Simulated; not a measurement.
# SiO2: interstitial Si, part 2 of 4

What does interstitial Si do to the electrons of SiO2 (P4_32_12 host)? The defect is relaxed in a supercell and its densities are compared with the perfect crystal's.

DFT PBE, scalar-relativistic, plane waves, PAW. Earlier steps stand in the parts before.

## Step 3: Relaxing the defect cell

Atoms within 3.2 Å of the site are nudged at random by about 0.03 Å, and the nearest get small starting moments, so that symmetry and spin can break.

File input.yaml:

```yaml
crystal:
  lattice:
    - [-4.9329, 4.9329, 6.4645]
    - [4.9329, -4.9329, 6.4645]
    - [4.9329, 4.9329, -6.4645]
  atoms:
    - { symbol: Si, position: [0.658853, 0.158852, 0.317705] }
    - { symbol: Si, position: [0.1607826367, 0.6599020114, 0.3212743463] }
    - { symbol: Si, position: [0.158852, 0.158852, 0.817705] }
    - { symbol: Si, position: [0.658853, 0.658853, 0.817705] }
    - { symbol: Si, position: [0.783853, 0.466148, 0.0] }
    - { symbol: Si, position: [0.283852, 0.966147, 0.0] }
    - { symbol: Si, position: [0.283852, 0.466148, 0.5] }
    - { symbol: Si, position: [0.783853, 0.966147, 0.5] }
    - { symbol: Si, position: [0.091148, 0.091148, 0.182295] }
    - { symbol: Si, position: [0.591148, 0.591148, 0.182295] }
    - { symbol: Si, position: [0.5931965552, 0.0954712101, 0.6890519858], spin: 0.5 }
    - { symbol: Si, position: [0.091148, 0.591148, 0.682295] }
    - { symbol: Si, position: [0.7177420073, 0.0345704858, 0.0006390574] }
    - { symbol: Si, position: [0.216148, 0.533853, 0.0] }
    - { symbol: Si, position: [0.216148, 0.033853, 0.5] }
    - { symbol: Si, position: [0.716147, 0.533853, 0.5] }
    - { symbol: O, position: [0.08325, 0.035135, 0.316455] }
    - { symbol: O, position: [0.58325, 0.535135, 0.316455] }
    - { symbol: O, position: [0.590379852, 0.0294483202, 0.8195808976], spin: 0.5 }
    - { symbol: O, position: [0.08325, 0.535135, 0.816455] }
    - { symbol: O, position: [0.660135, 0.34368, 0.451885] }
    - { symbol: O, position: [0.1573724071, 0.8450605602, 0.4511295661] }
    - { symbol: O, position: [0.160135, 0.34368, 0.951885] }
    - { symbol: O, position: [0.6595685184, 0.850661409, 0.9576642084] }
    - { symbol: O, position: [0.46868, 0.016795, 0.183545] }
    - { symbol: O, position: [0.96868, 0.516795, 0.183545] }
    - { symbol: O, position: [0.96868, 0.016795, 0.683545] }
    - { symbol: O, position: [0.46868, 0.516795, 0.683545] }
    - { symbol: O, position: [0.641795, 0.45825, 0.048115] }
    - { symbol: O, position: [0.141795, 0.95825, 0.048115] }
    - { symbol: O, position: [0.141795, 0.45825, 0.548115] }
    - { symbol: O, position: [0.6412745862, 0.9576700645, 0.5478759218], spin: 0.5 }
    - { symbol: O, position: [0.79175, 0.108205, 0.451885] }
    - { symbol: O, position: [0.291445687, 0.6117258245, 0.4520888053], spin: 0.5 }
    - { symbol: O, position: [0.29175, 0.108205, 0.951885] }
    - { symbol: O, position: [0.79175, 0.608205, 0.951885] }
    - { symbol: O, position: [0.714865, 0.16675, 0.183545] }
    - { symbol: O, position: [0.2161352039, 0.6659460405, 0.1875918932] }
    - { symbol: O, position: [0.214865, 0.16675, 0.683545] }
    - { symbol: O, position: [0.7131541703, 0.6656266018, 0.681340174] }
    - { symbol: O, position: [0.90632, 0.089865, 0.048115] }
    - { symbol: O, position: [0.40632, 0.589865, 0.048115] }
    - { symbol: O, position: [0.4064090054, 0.0931720934, 0.5511409504] }
    - { symbol: O, position: [0.90632, 0.589865, 0.548115] }
    - { symbol: O, position: [0.233205, 0.28132, 0.316455] }
    - { symbol: O, position: [0.733205, 0.78132, 0.316455] }
    - { symbol: O, position: [0.733205, 0.28132, 0.816455] }
    - { symbol: O, position: [0.233205, 0.78132, 0.816455] }
    - { symbol: Si, position: [0.4965725307, 0.8337607956, 0.5782334762], spin: 0.5 }
magnetization:
  spin_polarized: true
basis:
  ecutwfc: 420
  fft_grid_basis: typed
kpoints:
  mp_grid: { grid: [2, 2, 2] }
hamiltonian:
  xc: pbe
  pseudopotentials: { kind: paw }
scf:
  occupations: { method: gaussian, width: 0.05 }
output:
  forces: true
  stress: false
  eigenvalues: false
  bader: false
  write_density: false
  volumetric_format: npy
  populations: true
relax:
  adjacent_minimum: "off"
  max_steps: 30
  f_tol: 0.05
```

On the command line:

```bash
$ dft run input.yaml --threads 4 --pin off --max-ram 10240MiB --backend cpu --events-out ev --progress --plain --runs-dir out
```

Standard output:

```text
settings of this run that can trade accuracy for cost: output.eigenvalues: false. Do not mix this run's numbers with those of runs without the same settings; the input reference describes each key
Warning: RAYON_NUM_THREADS=4 ignored (pool sized by the plan → 4); use --threads N
Engine: dft, x86_64-unknown-linux-gnu
Pseudopotentials: kind: paw
Pseudopotential: Si, paw, valence charge 4, recommended cutoff 420 eV (normal), Si.paw
Pseudopotential: O, paw, valence charge 6, recommended cutoff 420 eV (normal), O.paw
Functional definition: PBE
  parameter kappa = 0.804
  parameter beta = 0.06672455060314922
  exchange = pbe_x(kappa = kappa, mu = beta*pi^2/3)
  correlation = pbe_c(beta = beta)
Crystal: 49 atoms, lattice volume = 629.216 Å³
Basis set: ecut = 420 eV, 12345 PW (Γ), exchange–correlation on 128×128×128 points (8 copies of the dense FFT grid, shifted against one another)
Bands: 181, of which v1, the nominal top of the filled ones, is band 130 counted from 1 (129 counted from 0)
Symmetry: 1 space group operations
Space group: P1 (ITA 1), of the structure as read, at distance tolerance 8.6e-5 Å
Magnetic group: BNS 1.1 (UNI 1), of the structure as read, at distance tolerance 8.6e-5 Å
k-points: 8
Non-local potential: Si, projectors of the file, l = 0: 2, l = 1: 2, l = 2: 2
Non-local potential: O, projectors of the file, l = 0: 2, l = 1: 2, l = 2: 1
PAW form: soft (Blöchl's): semilocal exchange-correlation on the pseudo side does not see the compensation charge
PAW one-centre angular grid: Si, 110 points (default); XC on 64 Gauss nodes
PAW one-centre angular grid: O, 110 points (default); XC on 64 Gauss nodes
Initial density: superposition of atomic densities (chi_scale 0.1, normalization cell, long waves kept (reshape's long-wave potential 0.27 eV rms))
Starting moments: Σ|m| = 2.5 μB on 5 of 49 sites
Initial wavefunctions: pseudopotential atomic-orbital guess
Functional: x = pbe(κ = 0.804, μ = 0.2195149727645171), c = pbe(β = 0.06672455060314922)
SCF iter   1: F=—  HF=-29037.398441 eV  |F-HF|=—  |Δ(HF+E_count)|=         —  Δρ=6.61e-2 (↑6.08e-2 ↓6.61e-2)  dr2=9.26e1  dr2_m=6.67e-1  M=0.000 μB ∫|m|=0.300 μB  β_m=0.30  ethr=3.10e-3  ⟨swp⟩=6.0  Hψ=13056  notcnv=0  defer=194
preconditioner: auto → Resta (q_TF=auto, 2.355 Å⁻¹)  ε∞=2.8  [insulator: Δε(μ)=1.517 eV  Ē_g=17.499 eV  σ=0.050 eV  W_gap=1.00  n_scr=152 (ndim 8)  ℏωp=23.6 eV  f_vac=0.034  D(μ)=0.00/eV (n_scr^D=0)  ε∞_Penn≈2.8]
spin=Collinear: Resta preconditioning applied to the charge; magnetization (m = ρ↑ − ρ↓) channel mixes plain (no charge-response kernel on spin).
SCF iter   2: F=—  HF=-29015.405573 eV  |F-HF|=—  |Δ(HF+E_count)|=    2.20e1  Δρ=3.16e-2 (↑2.86e-2 ↓3.16e-2)  dr2=2.15e1  dr2_m=3.43e-1  M=0.000 μB ∫|m|=0.242 μB  β_m=0.30  ethr=3.10e-3  ⟨swp⟩=3.0  Hψ=5563  notcnv=0  defer=742
SCF iter   3: F=—  HF=-29010.650273 eV  |F-HF|=—  |Δ(HF+E_count)|=    4.76e0  Δρ=1.66e-2 (↑1.66e-2 ↓1.63e-2)  dr2=3.12e0  dr2_m=1.80e-1  M=0.000 μB ∫|m|=0.203 μB  β_m=0.30  ethr=3.10e-3  ⟨swp⟩=3.0  Hψ=4380  notcnv=0  defer=742
SCF iter   4: F=—  HF=-29010.505056 eV  |F-HF|=—  |Δ(HF+E_count)|=   1.45e-1  Δρ=4.73e-3 (↑4.73e-3 ↓4.48e-3)  dr2=1.46e-1  dr2_m=9.39e-2  M=0.000 μB ∫|m|=0.168 μB  β_m=0.30  ethr=1.20e-3  ⟨swp⟩=4.1  Hψ=5077  notcnv=0  defer=736
SCF iter   5: F=—  HF=-29010.554573 eV  |F-HF|=—  |Δ(HF+E_count)|=   4.95e-2  Δρ=3.36e-3 (↑3.36e-3 ↓3.19e-3)  dr2=5.86e-2  dr2_m=5.07e-2  M=0.000 μB ∫|m|=0.131 μB  β_m=0.30  ethr=5.63e-5  ⟨swp⟩=1.4  Hψ=3360  notcnv=0  defer=736
SCF iter   6: F=—  HF=-29010.597927 eV  |F-HF|=—  |Δ(HF+E_count)|=   4.34e-2  Δρ=2.31e-3 (↑2.20e-3 ↓2.31e-3)  dr2=5.32e-3  dr2_m=2.75e-2  M=0.000 μB ∫|m|=0.101 μB  β_m=0.30  ethr=2.25e-5  ⟨swp⟩=2.8  Hψ=3833  notcnv=0  defer=736
SCF iter   7: F=—  HF=-29010.610773 eV  |F-HF|=—  |Δ(HF+E_count)|=   1.28e-2  Δρ=1.65e-3 (↑1.65e-3 ↓1.60e-3)  dr2=8.25e-4  dr2_m=1.50e-2  M=0.000 μB ∫|m|=0.081 μB  β_m=0.30  ethr=2.05e-6  ⟨swp⟩=2.0  Hψ=4593  notcnv=0  defer=736
Mixer restart at iter 7: flushing history
spin-set hold released at iteration 7 (site moments contracting): the magnetisation degrees of freedom join the quasi-Newton model from the next iteration; the mixer history was flushed
SCF iter   8: F=—  HF=-29010.614587 eV  |F-HF|=—  |Δ(HF+E_count)|=   3.81e-3  Δρ=1.21e-3 (↑1.21e-3 ↓1.20e-3)  dr2=4.46e-4  dr2_m=8.25e-3  M=0.000 μB ∫|m|=0.065 μB  β_m=0.65  ethr=3.17e-7  ⟨swp⟩=2.0  Hψ=4240  notcnv=0  defer=736
SCF iter   9: F=—  HF=-29010.619433 eV  |F-HF|=—  |Δ(HF+E_count)|=   4.85e-3  Δρ=1.07e-4 (↑1.07e-4 ↓6.99e-5)  dr2=7.25e-5  dr2_m=2.68e-5  M=0.000 μB ∫|m|=0.015 μB  β_m=0.63  ethr=1.71e-7  ⟨swp⟩=3.0  Hψ=5808  notcnv=0  defer=736
SCF iter  10: F=—  HF=-29010.619461 eV  |F-HF|=—  |Δ(HF+E_count)|=   2.73e-5  Δρ=4.56e-5 (↑4.14e-5 ↓4.56e-5)  dr2=9.04e-6  dr2_m=9.05e-6  M=0.000 μB ∫|m|=0.011 μB  β_m=0.76  ethr=2.40e-8  ⟨swp⟩=4.0  Hψ=8529  notcnv=0
SCF iter  11: F=—  HF=-29010.619484 eV  |F-HF|=—  |Δ(HF+E_count)|=   2.32e-5  Δρ=2.09e-5 (↑1.76e-5 ↓2.09e-5)  dr2=1.42e-6  dr2_m=1.91e-6  M=0.000 μB ∫|m|=0.007 μB  β_m=0.88  ethr=3.48e-9  ⟨swp⟩=4.0  Hψ=7136  notcnv=0
SCF iter  12: F=—  HF=-29010.619491 eV  |F-HF|=—  |Δ(HF+E_count)|=   7.24e-6  Δρ=1.36e-5 (↑1.36e-5 ↓1.00e-5)  dr2=1.19e-6  dr2_m=4.89e-7  M=0.000 μB ∫|m|=0.004 μB  β_m=0.85  ethr=5.45e-10  ⟨swp⟩=3.5  Hψ=6872  notcnv=0
SCF iter  13: F=—  HF=-29010.619492 eV  |F-HF|=—  |Δ(HF+E_count)|=   1.17e-6  Δρ=7.34e-6 (↑6.71e-6 ↓7.34e-6)  dr2=1.06e-7  dr2_m=2.53e-7  M=0.000 μB ∫|m|=0.003 μB  β_m=0.92  ethr=4.57e-10  ⟨swp⟩=3.0  Hψ=6608  notcnv=0
SCF iter  14: F=-29010.619494 eV  HF=-29010.619494 eV  |F-HF|=4.10e-8  |Δ(HF+E_count)|=   1.26e-6  Δρ=3.59e-6 (↑3.40e-6 ↓3.59e-6)  dr2=1.22e-7  dr2_m=3.25e-8  M=0.000 μB ∫|m|=0.001 μB  ethr=4.06e-11  ⟨swp⟩=3.0  Hψ=6608  notcnv=0
WARN: the starting moments were not kept: the SCF closed with an absolute magnetisation of 1.1e-3 μB, where they sum to 2.5 μB in size (5 sites). That is at most 0.1 of that sum. Measured as dr2_m measures the in/out step, that magnetisation stands 1.4e-7 eV from none, at or under the dr2_threshold of 6.3e-5 eV: it is no larger than a step whose dr2_m would equal this threshold. The system may hold no moment; this SCF shows only that its start led to no more than that. To try another start: raise the starting moments (crystal.atoms[].spin, magnetization.per_species, magnetization.initial_magnetization, or on a non-collinear deck that types none of these the spinor_matrix: blocks that start its atoms; where the total moment is fixed, keep their sum and leave initial_magnetization as it is; typed ones take the place of any that the run laid by itself, positive ones on a crystal's lanthanoids without a Hubbard term where scf.initial_density.shell_occupations: [] is typed) or, if the notice of its spin-set hold's release reads "site moments contracting" or "site moments show no strong build", lengthen the hold (scf.mixing.spin_hold: { on: { confirm: 4 } }). Each may lead to a state that holds a moment. A second SCF, from the converged charge density, with the starting moments and any scf.initial_density.shell_occupations laid on it anew, would have followed, and was not run: the deck does not ask for one (magnetization.retry_lost_moments is false, the default). To let it run, set magnetization.retry_lost_moments: true and run the deck again, where that key's refused combinations let it; where memory then withholds it, that run's warning says so.
SCF 1 converged in 14 iterations: F = -29010.619494 eV  dr2 = 1.22e-7
relax step   1: F+E_penalty+E_count = -29010.61949362 eV  Δ(F+E_penalty+E_count) = +0.000e0 eV  max|allowed force component| = 4.678e0 eV/Å  Δτ_max = 0.0000 Å  (14 SCF iters, dr2 threshold 6.25e-5 eV, accepted)
[... from here on, the SCF cycles and remarks between the steps are left out, and one step in 2 is shown ...]
relax step   2: F+E_penalty+E_count = -29012.42175224 eV  Δ(F+E_penalty+E_count) = -1.802e0 eV  max|allowed force component| = 3.190e0 eV/Å  Δτ_max = 0.1387 Å  (6 SCF iters, dr2 threshold 1.00e-4 eV, accepted)
relax step   4: F+E_penalty+E_count = -29014.00213520 eV  Δ(F+E_penalty+E_count) = -2.528e-1 eV  max|allowed force component| = 6.376e-1 eV/Å  Δτ_max = 0.1337 Å  (6 SCF iters, dr2 threshold 8.17e-5 eV, accepted)
relax step   6: F+E_penalty+E_count = -29014.25780949 eV  Δ(F+E_penalty+E_count) = -1.035e-1 eV  max|allowed force component| = 4.087e-1 eV/Å  Δτ_max = 0.1073 Å  (5 SCF iters, dr2 threshold 1.00e-4 eV, accepted)
relax step   8: F+E_penalty+E_count = -29014.40624758 eV  Δ(F+E_penalty+E_count) = -3.432e-2 eV  max|allowed force component| = 2.322e-1 eV/Å  Δτ_max = 0.0359 Å  (5 SCF iters, dr2 threshold 2.17e-5 eV, accepted)
relax step  10: F+E_penalty+E_count = -29014.46811931 eV  Δ(F+E_penalty+E_count) = -4.672e-2 eV  max|allowed force component| = 2.388e-1 eV/Å  Δτ_max = 0.0744 Å  (6 SCF iters, dr2 threshold 1.00e-4 eV, accepted)
relax step  12: F+E_penalty+E_count = -29014.49237755 eV  Δ(F+E_penalty+E_count) = -2.426e-2 eV  max|allowed force component| = 1.629e-1 eV/Å  Δτ_max = 0.1000 Å  (10 SCF iters, accepted)
relax step  14: F+E_penalty+E_count = -29014.50468008 eV  Δ(F+E_penalty+E_count) = -4.448e-3 eV  max|allowed force component| = 1.043e-1 eV/Å  Δτ_max = 0.0137 Å  (5 SCF iters, dr2 threshold 5.61e-6 eV, accepted)
relax step  16: F+E_penalty+E_count = -29014.51335602 eV  Δ(F+E_penalty+E_count) = -8.676e-3 eV  max|allowed force component| = 7.081e-2 eV/Å  Δτ_max = 0.0439 Å  (9 SCF iters, accepted)
relax step  18: F+E_penalty+E_count = -29014.44811446 eV  Δ(F+E_penalty+E_count) = +7.323e-2 eV  max|allowed force component| = 6.999e-1 eV/Å  Δτ_max = 0.1500 Å  (8 SCF iters, dr2 threshold 3.60e-5 eV, rejected (line search))
relax step  20: F+E_penalty+E_count = -29014.56875107 eV  Δ(F+E_penalty+E_count) = -2.322e-2 eV  max|allowed force component| = 1.008e-1 eV/Å  Δτ_max = 0.0731 Å  (11 SCF iters, accepted)
relax step  22: F+E_penalty+E_count = -29014.59169766 eV  Δ(F+E_penalty+E_count) = +4.634e-4 eV  max|allowed force component| = 5.295e-1 eV/Å  Δτ_max = 0.1329 Å  (6 SCF iters, dr2 threshold 4.84e-5 eV, rejected (line search))
relax step  24: F+E_penalty+E_count = -29014.63358674 eV  Δ(F+E_penalty+E_count) = -1.025e-2 eV  max|allowed force component| = 2.873e-1 eV/Å  Δτ_max = 0.0824 Å  (11 SCF iters, accepted)
relax step  26: F+E_penalty+E_count = -29014.65705352 eV  Δ(F+E_penalty+E_count) = -1.534e-2 eV  max|allowed force component| = 2.031e-1 eV/Å  Δτ_max = 0.0424 Å  (5 SCF iters, dr2 threshold 5.53e-5 eV, accepted)
relax step  28: F+E_penalty+E_count = -29014.65706231 eV  Δ(F+E_penalty+E_count) = -8.793e-6 eV  max|allowed force component| = 2.031e-1 eV/Å  Δτ_max = 0.0000 Å  (12 SCF iters, accepted)
relax step  30: F+E_penalty+E_count = -29014.67388928 eV  Δ(F+E_penalty+E_count) = -1.683e-2 eV  max|allowed force component| = 9.497e-2 eV/Å  Δτ_max = 0.0975 Å  (12 SCF iters, accepted)
relax step  31: F+E_penalty+E_count = -29014.67589027 eV  Δ(F+E_penalty+E_count) = -2.001e-3 eV  max|allowed force component| = 7.427e-2 eV/Å  Δτ_max = 0.0549 Å  (10 SCF iters, accepted)
Step failed. What follows is not a result of the run: it is the report of the last solve that finished, which converged after 10 SCF iterations.
Magnetization: 0.0000 μB (130.0000 up, 130.0000 down)
Absolute magnetization: 0.0001 μB (∫|ρ↑−ρ↓|, with the PAW one-centre terms)
Spin contamination: 0.0000 ħ² per cell (⟨S²⟩ above its minimum at these occupations)
Per-site moments (μB) at R_I (Å): [(-2.5686179465675813e-9, 0.6710464366440552), (-1.6698380641221425e-8, 0.6627935100235218), (-5.652250959678785e-11, 0.6657672121804566), (-1.1442990254695212e-7, 0.6924111885687173), (-1.1063413069725442e-9, 0.6567335672737421), (4.6370062344289645e-10, 0.6702645444514506), (-1.9004359170918085e-9, 0.6621986507714313), (-8.906737029164366e-9, 0.6609168586791065), (-9.627136657411546e-10, 0.6690285391919919), (-7.442382870513619e-8, 0.6603940466218778), (2.2899383559937067e-8, 0.6606291153260995), (4.358850795601285e-9, 0.6682593889172094), (-1.6316126799830937e-8, 0.663619073208713), (-8.696647461433487e-9, 0.6658276155139338), (3.911747748959157e-9, 0.6692338963367259), (8.296796050505425e-8, 0.6627256080004373), (2.0417423418463615e-9, 0.6708564056346349), (1.7520383113941732e-6, 0.6992070065098709), (-1.01457876470401e-6, 0.6726563956840996), (-6.099279258086091e-9, 0.6658276155139338), (5.668932070399281e-8, 0.6679707272854086), (-4.521308641102017e-7, 0.667166553654195), (1.2333754485293383e-8, 0.6716050418521694), (8.536746563082318e-7, 0.663619073208713), (7.204785418985907e-9, 0.6702645444514506), (-9.390800497334874e-9, 0.6627935100235218), (-2.6168543399743194e-9, 0.6657672121804566), (-5.58326627726627e-7, 0.6621986507714313), (-1.7708531467520602e-8, 0.6690536974789062), (-1.8390035394061036e-9, 0.6690285391919919), (-5.931104519198105e-10, 0.6647305418927274), (6.384303988515081e-8, 0.6606291153260995), (-5.775393066676046e-10, 0.6698384906560074), (-2.832620024080679e-7, 0.6997227291129604), (-1.3638563750984023e-10, 0.6698835622914189), (8.832807744164885e-9, 0.6567335672737421), (-5.473152864802247e-10, 0.6710464366440552), (1.131240852131334e-7, 0.6651486987416265), (1.7093580777012429e-9, 0.6726564239802783), (-8.737362198334504e-7, 0.6627256080004373), (1.0263303405708825e-8, 0.6701896529597031), (4.0447778138073107e-7, 0.6674664618146963), (-1.9296542676815e-7, 0.6692338963367259), (3.28152336691589e-8, 0.668598858873267), (-2.120641010933817e-8, 0.6661175156480968), (1.1217472930536921e-7, 0.6603940466218778), (8.569155995556612e-8, 0.6643408137258733), (7.692503938117264e-9, 0.6715132274646093), (3.171850778835077e-7, 0.8129164867375578)]
Free energy (F): -29014.675890 eV
Harris-Foulkes:  -29014.675890 eV  (|F-HF|=1.55e-9)
Internal energy: -29014.675890 eV  (E = F + TS)
E sigma→0 (E₀):  -29014.675890 eV
Fermi energy:    7.180540 eV
--- Per-component energies (eV) ---
  E_band       = -1094.256415
  E_kinetic    = 6474.512053
  E_local      = -16060.068225  (includes V_loc(G=0)·N_el)
  E_nonlocal   = 1948.177329
  E_hartree    = 5803.927085
  E_xc         = -3325.145950
  E_vxc        = -3842.564353  (∫ρ·V_xc dr)
  E_paw        = -13807.374785  (= ΣΔE_a)
  E_vpaw       = -1222.249058  (= ΣTr[D̂ρ^β])
  E_aug_tail   = 0.082371  (compensation charges beyond the density's cutoff)
  E_ewald      = -10048.785769
  E_smearing   = -0.000000  (= −TS)
  E_closure    = -0.000000  (closes the sum)
  Σ components = -29014.675890   (vs F -29014.675890, Δ=0.00e0)
--- Forces (eV/Å), atoms counted from 1 ---
  atom   1  Si    -0.02655894    -0.01482229    -0.01182692
  atom   2  Si    -0.05784595    -0.01878060    -0.00426992
  atom   3  Si     0.01598920     0.01288138     0.00452954
  atom   4  Si     0.01530095    -0.01227151     0.03878089
  atom   5  Si    -0.02812971    -0.00632171    -0.03614034
  atom   6  Si    -0.00142972     0.01923674    -0.03007170
  atom   7  Si    -0.02455542    -0.02325016     0.03649860
  atom   8  Si     0.02301240    -0.06719308    -0.02132895
  atom   9  Si     0.00217032     0.00588221     0.02569785
  atom  10  Si    -0.01704295    -0.04128027    -0.03063670
  atom  11  Si     0.06126146    -0.03050979     0.05588818
  atom  12  Si    -0.01404151    -0.02936131     0.02782665
  atom  13  Si    -0.00571553     0.04127119    -0.03144978
  atom  14  Si    -0.00166177     0.02425788    -0.00982766
  atom  15  Si    -0.02182653    -0.01852999     0.05165638
  atom  16  Si    -0.00849021     0.02428154     0.01821244
  atom  17  O      0.02009018     0.02629319    -0.02236705
  atom  18  O     -0.01455442    -0.00281644    -0.01661660
  atom  19  O     -0.05289226     0.00984863    -0.06632340
  atom  20  O      0.01237773     0.01011246    -0.00025893
  atom  21  O     -0.01029445     0.02053425     0.00218193
  atom  22  O     -0.02367083    -0.00269583    -0.00712589
  atom  23  O      0.01632435    -0.03162992     0.01995298
  atom  24  O      0.02198964    -0.00952138     0.04690554
  atom  25  O      0.00043462    -0.01611007     0.00441089
  atom  26  O     -0.01987012     0.01272150     0.00793148
  atom  27  O     -0.01651177    -0.01962661    -0.01814073
  atom  28  O      0.00535707     0.00117167     0.00156716
  atom  29  O      0.00961315     0.01223563     0.04916830
  atom  30  O     -0.01077741     0.01546888     0.00502393
  atom  31  O      0.02653897    -0.00039763     0.00063923
  atom  32  O     -0.00403429     0.07427062     0.05275111
  atom  33  O      0.00317549     0.01897046    -0.03335477
  atom  34  O      0.03952279     0.00384973    -0.04548650
  atom  35  O     -0.00298510    -0.00909659     0.01338226
  atom  36  O     -0.03059127    -0.02725829     0.00071085
  atom  37  O     -0.02919342    -0.00190549     0.00446569
  atom  38  O      0.01949893     0.00439086    -0.01279533
  atom  39  O      0.00868584     0.02333174     0.01938597
  atom  40  O      0.02369453    -0.02489315    -0.03282442
  atom  41  O      0.01867983    -0.01593986    -0.04220483
  atom  42  O      0.00971500     0.00033985    -0.01951711
  atom  43  O      0.00314646    -0.02818210    -0.02689445
  atom  44  O      0.01396990     0.02702266    -0.00305662
  atom  45  O      0.02843222    -0.00051932     0.00157902
  atom  46  O      0.03383811     0.01602792     0.03407437
  atom  47  O      0.00809100    -0.00981812     0.02065581
  atom  48  O     -0.01943926    -0.00507273     0.00890236
  atom  49  Si     0.00119871     0.06340083    -0.03025395
  max |Σ_I F_I| component: 6.87e-6 eV/Å
End of that report.
Error: geometry relaxation did not converge after 30 steps: max|allowed force component| = 7.43e-2 eV/Å (threshold 5.0e-2). Raise `relax.max_steps` over both its present limit and 30, loosen `relax.f_tol`, or start from a geometry closer to equilibrium. Where this run's directory can be resumed (`checkpoint.write`), a resume goes on for up to `relax.max_steps` more
```

It took 13 min on 4 threads of AMD EPYC 7R43 (Zen 3), shared host; peak memory 3.3 GiB.

| step | energy from step 1 (eV) | largest force component (eV/Å) |
| --- | --- | --- |
| 1 | 0.000 | 4.678 |
| 3 | -3.130 | 0.955 |
| 5 | -3.535 | 0.968 |
| 7 | -3.752 | 0.349 |
| 9 | -3.802 | 0.648 |
| 11 | -3.842 | 0.437 |
| 13 | -3.881 | 0.110 |
| 15 | -3.876 | 0.347 |
| 17 | -3.902 | 0.280 |
| 19 | -3.926 | 0.073 |
| 21 | -3.973 | 0.220 |
| 23 | -4.004 | 0.086 |
| 25 | -4.022 | 0.260 |
| 27 | -4.037 | 0.263 |
| 29 | -4.037 | 0.262 |
| 31 | -4.056 | 0.074 |

The walk ended before the forces met the tolerance; the lowest geometry on it is used below, as a partly relaxed defect.

[end of part 2 of 4]
